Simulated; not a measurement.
# HfO2 (111): surface energy and levels, part 2 of 4

The task, for HfO2: compute energy, relaxation and work function or band edges of the (111) face.

DFT r2SCAN, scalar-relativistic, plane waves, PAW. Earlier steps stand in the parts before.

### Step 4. Changed: xc revpbe, ecutwfc left out

The input, input.yaml:

```yaml
crystal:
  lattice:
    - [3.5767737696, 0.0, 0.0]
    - [-1.7883868848, 3.0975769481, 0.0]
    - [0.0, 0.0, 25.9515883262]
  atoms:
    - { symbol: O, position: [0.6666666667, 0.3333333333, 0.2889996522] }
    - { symbol: O, position: [0.0, 0.0, 0.3452664116] }
    - { symbol: Hf, position: [0.6666666667, 0.3333333333, 0.3733997913] }
    - { symbol: O, position: [0.3333333333, 0.6666666667, 0.401533171] }
    - { symbol: O, position: [0.6666666667, 0.3333333333, 0.4577999304] }
    - { symbol: Hf, position: [0.3333333333, 0.6666666667, 0.4859333101] }
    - { symbol: O, position: [0.0, 0.0, 0.5140666899] }
    - { symbol: O, position: [0.3333333333, 0.6666666667, 0.5703334493] }
    - { symbol: Hf, position: [0.0, 0.0, 0.598466829] }
    - { symbol: O, position: [0.6666666667, 0.3333333333, 0.6266002087] }
    - { symbol: O, position: [0.0, 0.0, 0.6828669681] }
    - { symbol: Hf, position: [0.6666666667, 0.3333333333, 0.7110003478] }
kpoints:
  mp_grid: { grid: [9, 9, 1] }
hamiltonian:
  xc: revpbe
scf:
  occupations: { method: gaussian, width: 0.05 }
output:
  forces: true
  eigenvalues: true
  stress: true
efield:
  axis: 3
  dipole_correction: true
  ramp_width: 0.04
```

Launch:

```
$ dft run input.yaml --threads 1 --pin off --max-ram 2560MiB --backend cpu --events-out ev --progress --plain --runs-dir out
```

Log:

```text
Warning: RAYON_NUM_THREADS=1 ignored (pool sized by the plan → 1); use --threads N
Engine: dft, x86_64-unknown-linux-gnu
Pseudopotentials: kind: paw
Pseudopotential: O, paw, valence charge 6, recommended cutoff 420 eV (normal), O.paw
Pseudopotential: Hf, paw, valence charge 26, recommended cutoff 420 eV (normal), Hf.paw
Functional definition: revPBE
  parameter kappa = 1.245
  parameter beta = 0.06672455060314922
  exchange = pbe_x(kappa = kappa, mu = beta*pi^2/3)
  correlation = pbe_c(beta = beta)
Crystal: 12 atoms, lattice volume = 287.526 Å³
Basis set: ecut = 420 eV, 5553 PW (Γ), exchange–correlation on 48×48×360 points (8 copies of the dense FFT grid, shifted against one another)
Bands: 92, of which v1, the nominal top of the filled ones, is band 76 counted from 1 (75 counted from 0)
Symmetry: 6 space group operations
Space group: P3m1 (ITA 156), of the structure as read, at distance tolerance 6.6e-5 Å
k-points: 12 of 81 (time reversal used)
Non-local potential: O, projectors of the file, l = 0: 2, l = 1: 2, l = 2: 1
Non-local potential: Hf, projectors of the file, l = 0: 3, l = 1: 2, l = 2: 2, l = 3: 3
PAW form: soft (Blöchl's): semilocal exchange-correlation on the pseudo side does not see the compensation charge
PAW frozen core: O, regenerated for the run's functional, and the local potential with it (the file was generated under x = pbe(κ = 0.804, μ = 0.2195149727645171), c = pbe(β = 0.06672455060314922))
PAW frozen core: Hf, regenerated for the run's functional, and the local potential with it (the file was generated under x = pbe(κ = 0.804, μ = 0.2195149727645171), c = pbe(β = 0.06672455060314922))
PAW one-centre angular grid: O, 110 points (default); XC on 64 Gauss nodes
PAW one-centre angular grid: Hf, 590 points (default); XC on 64 Gauss nodes
Initial density: superposition of atomic densities (neutral atoms: chi_scale 0, normalization atom), corrected by the library's trained network
Initial wavefunctions: pseudopotential atomic-orbital guess
Functional: x = revpbe(κ = 1.245, μ = 0.2195149727645171), c = pbe(β = 0.06672455060314922)
SCF iter   1: F=—  HF=-67480.442104 eV  |F-HF|=—  |Δ(HF+E_count)|=         —  Δρ=9.04e-3  dr2=9.53e-1  ethr=1.77e-3  p=0.264 e·Å  D=1.66e-1 V/Å  ΔV_dip=-4.31 eV  dr2_dipole=4.51e-1  V_vac-E_F(+/−)=4.90/9.21 eV  ⟨swp⟩=6.8  Hψ=4281  notcnv=0  defer=63
efield: sawtooth ramp at fractional position 0.9800 (placed from the atoms, in the widest stretch of the axis that holds none; the zero of the levels goes with the place), width 0.0400; the density the first Hamiltonian is built on has a dipole p = 0.264 e·Å; the dipole correction subtracts the counter field D = 1.66e-1 V/Å, which shifts the + side's vacuum level by -4.31 eV against the − side's; the planar-averaged density in the ramp window peaks in size at 1.3e-4 e/Å³
preconditioner: auto → LDOS  [metal: Δε(μ)=0.014 eV  Ē_g=17.120 eV  σ=0.050 eV  W_gap=0.15  n_scr=86 (ndim 8)  ℏωp=26.3 eV  f_vac=0.489  D(μ)=10.48/eV (n_scr^D=98)  β→1.0]
SCF iter   2: F=—  HF=-67497.067601 eV  |F-HF|=—  |Δ(HF+E_count)|=    1.66e1  Δρ=6.55e-2  dr2=2.18e2  ethr=6.27e-4  p=-0.216 e·Å  D=-1.36e-1 V/Å  ΔV_dip=3.53 eV  dr2_dipole=1.73e2  V_vac-E_F(+/−)=9.04/5.51 eV  ⟨swp⟩=4.8  Hψ=2433  notcnv=0  defer=105  recentre
preconditioner: auto → Resta (q_TF=auto, 2.453 Å⁻¹)  ε∞=3.2  [insulator: Δε(μ)=1.157 eV  Ē_g=17.739 eV  σ=0.050 eV  W_gap=1.00  n_scr=86 (ndim 8)  ℏωp=26.3 eV  f_vac=0.493  D(μ)=0.00/eV (n_scr^D=0)  ε∞_Penn≈3.2  vacuum switching on, ρ_ref=2.3e-2 e/Å³  β→0.5]
SCF iter   3: F=—  HF=-67480.420053 eV  |F-HF|=—  |Δ(HF+E_count)|=    1.66e1  Δρ=7.51e-3  dr2=6.88e-1  ethr=6.27e-4  p=0.264 e·Å  D=1.66e-1 V/Å  ΔV_dip=-4.30 eV  dr2_dipole=3.95e-1  V_vac-E_F(+/−)=4.92/9.22 eV  ⟨swp⟩=4.2  Hψ=2514  notcnv=0  defer=95
SCF iter   4: F=—  HF=-67480.521124 eV  |F-HF|=—  |Δ(HF+E_count)|=   1.01e-1  Δρ=3.11e-2  dr2=4.43e1  ethr=4.53e-4  p=0.246 e·Å  D=1.55e-1 V/Å  ΔV_dip=-4.01 eV  dr2_dipole=3.69e1  V_vac-E_F(+/−)=5.13/9.14 eV  ⟨swp⟩=2.2  Hψ=1335  notcnv=0  defer=92  recentre
SCF iter   5: F=—  HF=-67480.403719 eV  |F-HF|=—  |Δ(HF+E_count)|=   1.17e-1  Δρ=5.74e-3  dr2=3.29e-1  ethr=4.53e-4  p=0.267 e·Å  D=1.68e-1 V/Å  ΔV_dip=-4.37 eV  dr2_dipole=2.05e-1  V_vac-E_F(+/−)=4.88/9.24 eV  ⟨swp⟩=2.1  Hψ=1397  notcnv=0  defer=92
SCF iter   6: F=—  HF=-67480.405098 eV  |F-HF|=—  |Δ(HF+E_count)|=   1.38e-3  Δρ=7.72e-3  dr2=2.44e0  ethr=2.17e-4  p=0.267 e·Å  D=1.68e-1 V/Å  ΔV_dip=-4.37 eV  dr2_dipole=1.98e0  V_vac-E_F(+/−)=4.86/9.22 eV  ⟨swp⟩=2.1  Hψ=1344  notcnv=0  defer=92  recentre
SCF iter   7: F=—  HF=-67480.400254 eV  |F-HF|=—  |Δ(HF+E_count)|=   4.84e-3  Δρ=4.73e-3  dr2=5.11e-1  ethr=2.17e-4  p=0.268 e·Å  D=1.68e-1 V/Å  ΔV_dip=-4.37 eV  dr2_dipole=4.05e-1  V_vac-E_F(+/−)=4.87/9.24 eV  ⟨swp⟩=1.5  Hψ=1084  notcnv=0  defer=92
SCF iter   8: F=—  HF=-67480.401965 eV  |F-HF|=—  |Δ(HF+E_count)|=   1.71e-3  Δρ=3.23e-3  dr2=2.74e-1  ethr=2.17e-4  p=0.268 e·Å  D=1.69e-1 V/Å  ΔV_dip=-4.38 eV  dr2_dipole=1.88e-1  V_vac-E_F(+/−)=4.88/9.26 eV  ⟨swp⟩=1.9  Hψ=1151  notcnv=0  defer=92
SCF iter   9: F=—  HF=-67480.400118 eV  |F-HF|=—  |Δ(HF+E_count)|=   1.85e-3  Δρ=1.44e-3  dr2=2.89e-2  ethr=1.80e-4  p=0.269 e·Å  D=1.69e-1 V/Å  ΔV_dip=-4.39 eV  dr2_dipole=1.52e-2  V_vac-E_F(+/−)=4.88/9.27 eV  ⟨swp⟩=1.8  Hψ=1169  notcnv=0  defer=92
SCF iter  10: F=—  HF=-67480.399273 eV  |F-HF|=—  |Δ(HF+E_count)|=   8.45e-4  Δρ=1.85e-3  dr2=1.10e-1  ethr=1.90e-5  p=0.271 e·Å  D=1.70e-1 V/Å  ΔV_dip=-4.42 eV  dr2_dipole=8.44e-2  V_vac-E_F(+/−)=4.86/9.28 eV  ⟨swp⟩=2.0  Hψ=1597  notcnv=0  defer=92  recentre
SCF iter  11: F=—  HF=-67480.399873 eV  |F-HF|=—  |Δ(HF+E_count)|=   6.00e-4  Δρ=3.01e-3  dr2=2.49e-1  ethr=1.90e-5  p=0.270 e·Å  D=1.70e-1 V/Å  ΔV_dip=-4.40 eV  dr2_dipole=2.01e-1  V_vac-E_F(+/−)=4.87/9.27 eV  ⟨swp⟩=1.2  Hψ=1059  notcnv=0  defer=92
SCF iter  12: F=—  HF=-67480.398879 eV  |F-HF|=—  |Δ(HF+E_count)|=   9.94e-4  Δρ=5.81e-4  dr2=1.16e-2  ethr=1.90e-5  p=0.271 e·Å  D=1.70e-1 V/Å  ΔV_dip=-4.42 eV  dr2_dipole=9.41e-3  V_vac-E_F(+/−)=4.86/9.28 eV  ⟨swp⟩=1.2  Hψ=1143  notcnv=0  defer=92
SCF iter  13: F=—  HF=-67480.398840 eV  |F-HF|=—  |Δ(HF+E_count)|=   3.91e-5  Δρ=2.94e-4  dr2=3.43e-3  ethr=7.64e-6  p=0.271 e·Å  D=1.71e-1 V/Å  ΔV_dip=-4.42 eV  dr2_dipole=2.80e-3  V_vac-E_F(+/−)=4.86/9.29 eV  ⟨swp⟩=1.2  Hψ=1175  notcnv=0  defer=92
SCF iter  14: F=—  HF=-67480.398850 eV  |F-HF|=—  |Δ(HF+E_count)|=   1.01e-5  Δρ=2.33e-4  dr2=2.20e-3  ethr=2.26e-6  p=0.271 e·Å  D=1.71e-1 V/Å  ΔV_dip=-4.43 eV  dr2_dipole=1.75e-3  V_vac-E_F(+/−)=4.86/9.29 eV  ⟨swp⟩=1.0  Hψ=1009  notcnv=0  defer=92
SCF iter  15: F=—  HF=-67480.398848 eV  |F-HF|=—  |Δ(HF+E_count)|=   2.17e-6  Δρ=5.89e-5  dr2=9.32e-6  ethr=1.44e-6  p=0.271 e·Å  D=1.71e-1 V/Å  ΔV_dip=-4.43 eV  dr2_dipole=3.01e-6  V_vac-E_F(+/−)=4.86/9.29 eV  ⟨swp⟩=1.0  Hψ=1009  notcnv=0  defer=92
SCF iter  16: F=—  HF=-67480.398911 eV  |F-HF|=—  |Δ(HF+E_count)|=   6.37e-5  Δρ=6.83e-5  dr2=1.68e-4  ethr=6.13e-9  p=0.271 e·Å  D=1.71e-1 V/Å  ΔV_dip=-4.43 eV  dr2_dipole=1.37e-4  V_vac-E_F(+/−)=4.86/9.29 eV  ⟨swp⟩=2.2  Hψ=1939  notcnv=0  defer=92
SCF iter  17: F=—  HF=-67480.398911 eV  |F-HF|=—  |Δ(HF+E_count)|=   7.06e-7  Δρ=2.89e-5  dr2=3.10e-5  ethr=6.13e-9  p=0.271 e·Å  D=1.71e-1 V/Å  ΔV_dip=-4.43 eV  dr2_dipole=2.63e-5  V_vac-E_F(+/−)=4.86/9.29 eV  ⟨swp⟩=1.5  Hψ=1055  notcnv=0  defer=92
SCF iter  18: F=—  HF=-67480.398911 eV  |F-HF|=—  |Δ(HF+E_count)|=   3.97e-7  Δρ=5.34e-5  dr2=8.95e-5  ethr=6.13e-9  p=0.271 e·Å  D=1.71e-1 V/Å  ΔV_dip=-4.43 eV  dr2_dipole=7.31e-5  V_vac-E_F(+/−)=4.86/9.29 eV  ⟨swp⟩=1.4  Hψ=1085  notcnv=0  defer=92  recentre
SCF iter  19: F=—  HF=-67480.398911 eV  |F-HF|=—  |Δ(HF+E_count)|=   3.15e-7  Δρ=1.25e-5  dr2=6.64e-6  ethr=6.13e-9  p=0.271 e·Å  D=1.71e-1 V/Å  ΔV_dip=-4.43 eV  dr2_dipole=5.37e-6  V_vac-E_F(+/−)=4.86/9.29 eV  ⟨swp⟩=1.1  Hψ=1010  notcnv=0  defer=92
SCF iter  20: F=—  HF=-67480.398911 eV  |F-HF|=—  |Δ(HF+E_count)|=   1.92e-8  Δρ=4.75e-6  dr2=6.17e-7  ethr=4.37e-9  p=0.271 e·Å  D=1.71e-1 V/Å  ΔV_dip=-4.43 eV  dr2_dipole=4.86e-7  V_vac-E_F(+/−)=4.86/9.29 eV  ⟨swp⟩=1.8  Hψ=1061  notcnv=0  defer=92
SCF iter  21: F=—  HF=-67480.398911 eV  |F-HF|=—  |Δ(HF+E_count)|=   2.67e-8  Δρ=3.07e-6  dr2=2.57e-7  ethr=4.06e-10  p=0.271 e·Å  D=1.71e-1 V/Å  ΔV_dip=-4.43 eV  dr2_dipole=2.06e-7  V_vac-E_F(+/−)=4.86/9.29 eV  ⟨swp⟩=2.0  Hψ=1608  notcnv=0  defer=92
SCF iter  22: F=-67480.398911 eV  HF=-67480.398911 eV  |F-HF|=5.38e-10  |Δ(HF+E_count)|=   3.14e-9  Δρ=1.11e-6  dr2=2.04e-9  ethr=6.58e-11  p=0.271 e·Å  D=1.71e-1 V/Å  ΔV_dip=-4.43 eV  dr2_dipole=9.24e-11  V_vac-E_F(+/−)=4.86/9.29 eV  ⟨swp⟩=14.3  Hψ=5177  notcnv=0
SCF 1 converged in 22 iterations: F = -67480.398911 eV  dr2 = 2.04e-9
SCF converged after 22 iterations
Free energy (F): -67480.398911 eV
Harris-Foulkes:  -67480.398911 eV  (|F-HF|=5.38e-10)
Internal energy: -67480.381566 eV  (E = F + TS)
E sigma→0 (E₀):  -67480.390238 eV
Entropy (-TS):   -0.017345 eV (-1.445 meV/atom)
Fermi energy:    4.109012 eV
Dipole field:    D = 0.170590 V/Å  (p = 0.271063 e·Å, saw-weighted, corrected)
Work function:   Φ+ = 4.8631 eV   Φ− = 9.2902 eV
Levels:          The Fermi level and band energies are counted from a zero that moves with the ramp; work functions are not
--- Per-component energies (eV) ---
  E_band       = -1812.151758
  E_kinetic    = 3075.956316
  E_local      = -269618.514199  (includes V_loc(G=0)·N_el)
  E_nonlocal   = -4599.007869
  E_hartree    = 132863.002333
  E_xc         = -1788.047743
  E_vxc        = -1811.121060  (∫ρ·V_xc dr)
  E_paw        = -29009.989949  (= ΣΔE_a)
  E_vpaw       = 5430.906128  (= ΣTr[D̂ρ^β])
  E_aug_tail   = 0.019442  (compensation charges beyond the density's cutoff)
  E_efield     = 0.023120  (sawtooth field / dipole correction)
  E_vefield    = -16.394228  (∫n·V_field dr)
  E_ewald      = 101596.829445
  E_core_change = -0.652462  (= ΣΔE_core)
  E_smearing   = -0.017345  (= −TS)
  E_closure    = -0.000000  (closes the sum)
  Σ components = -67480.398911   (vs F -67480.398911, Δ=0.00e0)
--- Forces (eV/Å), atoms counted from 1 ---
  atom   1  O     -0.00000000     0.00000000     1.23223813
  atom   2  O      0.00000000    -0.00000000     0.79326296
  atom   3  Hf    -0.00000000    -0.00000000    -3.86774568
  atom   4  O      0.00000000    -0.00000000     0.96295169
  atom   5  O      0.00000000     0.00000000     1.04709357
  atom   6  Hf     0.00000000    -0.00000000    -1.73547381
  atom   7  O      0.00000000    -0.00000000     0.92592831
  atom   8  O      0.00000000     0.00000000     0.89501674
  atom   9  Hf     0.00000000    -0.00000000    -1.82050188
  atom  10  O      0.00000000     0.00000000     1.19273752
  atom  11  O      0.00000000     0.00000000     1.79892340
  atom  12  Hf     0.00000000    -0.00000000    -1.42442857
  max |Σ_I F_I| component: 2.37e-6 eV/Å
--- Stress (GPa, compression-positive) ---
        1.848880       0.000000       0.000000
       -0.000000       1.848880      -0.000000
        0.000000      -0.000000       0.989070
  P = ⅓ Tr σ = 1.5623 GPa (15.623 kbar)
--- Band table (eV; the first three rows and the last of 12) ---
  k-point 0: bands = ["-59.6014", "-59.2118", "-58.2485", "-56.9809", "-28.3887", "-28.0566", "-28.0566", "-27.9628", "-27.7768", "-27.7768", "-27.0190", "-26.8138", "-26.8138", "-25.6972", "-25.5727", "-25.5727", "-16.8230", "-15.9992", "-15.5021", "-14.5466", "-14.4099", "-13.5107", "-12.5355", "-11.3130", "-9.5499", "-9.5332", "-9.5332", "-9.5126", "-9.5126", "-9.4365", "-9.4257", "-9.0779", "-9.0779", "-9.0667", "-9.0370", "-9.0370", "-9.0197", "-8.9294", "-8.1150", "-8.1150", "-8.1028", "-8.0738", "-8.0738", "-8.0559", "-7.9661", "-6.8540", "-6.8540", "-6.8392", "-6.8103", "-6.8040", "-6.8040", "-6.7001", "-3.3106", "-3.3106", "-3.2593", "-2.3002", "-2.3002", "-2.0824", "-2.0824", "-1.8970", "-1.1945", "-0.9763", "-0.9763", "-0.5067", "0.2295", "0.4378", "0.4378", "1.3986", "1.4793", "1.4793", "2.0079", "2.5913", "2.5913", "3.2391", "3.6081", "3.9549", "3.9549", "5.6144", "5.8297", "5.8297", "6.3789", "6.3789", "7.2959", "7.2959", "8.4333", "8.4453", "8.4453", "8.6889", "8.6889", "8.9048", "9.4674", "10.7773"]
  k-point 1: bands = ["-59.6005", "-59.2107", "-58.2474", "-56.9798", "-28.3832", "-28.0910", "-28.0628", "-27.9554", "-27.8207", "-27.7843", "-27.0122", "-26.8586", "-26.8214", "-25.6907", "-25.6180", "-25.5803", "-16.7153", "-15.9260", "-15.3974", "-14.5837", "-14.3328", "-13.5639", "-12.5918", "-11.3214", "-9.5496", "-9.5330", "-9.5329", "-9.5129", "-9.5115", "-9.4396", "-9.4270", "-9.0758", "-9.0744", "-9.0647", "-9.0398", "-9.0374", "-9.0239", "-8.9470", "-8.1129", "-8.1115", "-8.1010", "-8.0765", "-8.0741", "-8.0602", "-7.9840", "-6.8519", "-6.8506", "-6.8378", "-6.8147", "-6.8066", "-6.8042", "-6.7189", "-3.3072", "-3.2218", "-3.0687", "-2.4812", "-2.2341", "-2.1181", "-1.9314", "-1.6936", "-1.2525", "-0.8998", "-0.8518", "-0.2406", "-0.1037", "0.3218", "0.4213", "1.1613", "1.4118", "1.5001", "2.0791", "2.5140", "2.5509", "3.4181", "3.5820", "3.9919", "4.0293", "5.3934", "5.8567", "6.0988", "6.4495", "6.4539", "7.3244", "7.4206", "8.1329", "8.5178", "8.6528", "8.7710", "8.8085", "9.2028", "9.6579", "10.8929"]
  k-point 2: bands = ["-59.5981", "-59.2078", "-58.2445", "-56.9769", "-28.3706", "-28.1720", "-28.0784", "-27.9490", "-27.9201", "-27.8033", "-26.9986", "-26.9657", "-26.8405", "-25.7313", "-25.6731", "-25.5997", "-16.4599", "-15.7317", "-15.1913", "-14.6428", "-14.1740", "-13.6264", "-12.7097", "-11.3365", "-9.5489", "-9.5338", "-9.5328", "-9.5111", "-9.5084", "-9.4471", "-9.4320", "-9.0710", "-9.0647", "-9.0589", "-9.0464", "-9.0392", "-9.0323", "-8.9851", "-8.1080", "-8.1018", "-8.0957", "-8.0831", "-8.0759", "-8.0687", "-8.0222", "-6.8473", "-6.8420", "-6.8333", "-6.8247", "-6.8131", "-6.8045", "-6.7577", "-3.3121", "-3.0071", "-2.9454", "-2.6252", "-2.0555", "-2.0035", "-1.6775", "-1.5326", "-1.1907", "-0.8518", "-0.5742", "-0.3381", "0.0958", "0.1643", "0.4446", "0.9541", "1.2335", "1.3928", "2.1473", "2.3060", "2.5385", "3.5010", "3.8003", "4.0552", "4.1377", "5.1225", "5.9213", "6.3561", "6.6869", "6.7205", "7.3499", "7.6950", "7.8796", "8.5823", "8.6945", "9.0608", "9.1863", "9.7288", "9.9325", "10.5258"]
  k-point 11: bands = ["-59.5923", "-59.2009", "-58.2376", "-56.9699", "-28.3283", "-28.3013", "-28.1914", "-28.0205", "-28.0031", "-27.9078", "-27.0586", "-27.0536", "-26.9556", "-25.8193", "-25.8173", "-25.6359", "-15.9300", "-15.4326", "-14.9513", "-14.4462", "-13.9700", "-13.5305", "-12.6304", "-11.3788", "-9.5451", "-9.5396", "-9.5374", "-9.5018", "-9.4872", "-9.4737", "-9.4508", "-9.0605", "-9.0577", "-9.0531", "-9.0513", "-9.0432", "-9.0380", "-9.0373", "-8.0968", "-8.0938", "-8.0901", "-8.0878", "-8.0801", "-8.0751", "-8.0743", "-6.8523", "-6.8491", "-6.8214", "-6.8170", "-6.8131", "-6.8129", "-6.8032", "-3.4692", "-3.1890", "-3.1371", "-2.1306", "-2.1211", "-1.8397", "-1.5717", "-1.0921", "-0.8565", "-0.6578", "-0.4520", "-0.2137", "0.1684", "0.3067", "0.9831", "1.2166", "1.3098", "1.3308", "2.1111", "2.3360", "2.4173", "3.5256", "3.6988", "4.0329", "4.1499", "5.1672", "5.8199", "6.3266", "6.9221", "7.3375", "7.6499", "7.8578", "8.3420", "9.0559", "9.0754", "9.1355", "9.3380", "9.7508", "9.9058", "10.3110"]
```

It took 38 s on 1 thread of Intel Xeon Platinum 8488C (Sapphire Rapids), shared host; peak memory 0.65 GiB.

| run | ending | energy change | gap (eV) | force (eV/Å) | cycles | time |
| --- | --- | --- | --- | --- | --- | --- |
| step 3 | converged | - | 0.00 | 3.97 | 23 | 93 s |
| variant | converged | not comparable | 0.00 | 3.87 | 22 | 38 s |

After a change of functional the difference of the totals has no physical meaning; the largest force goes from 3.97 to 3.87 eV/Å. The cutoff changed too.

(Part 2 of 4 ends here.)
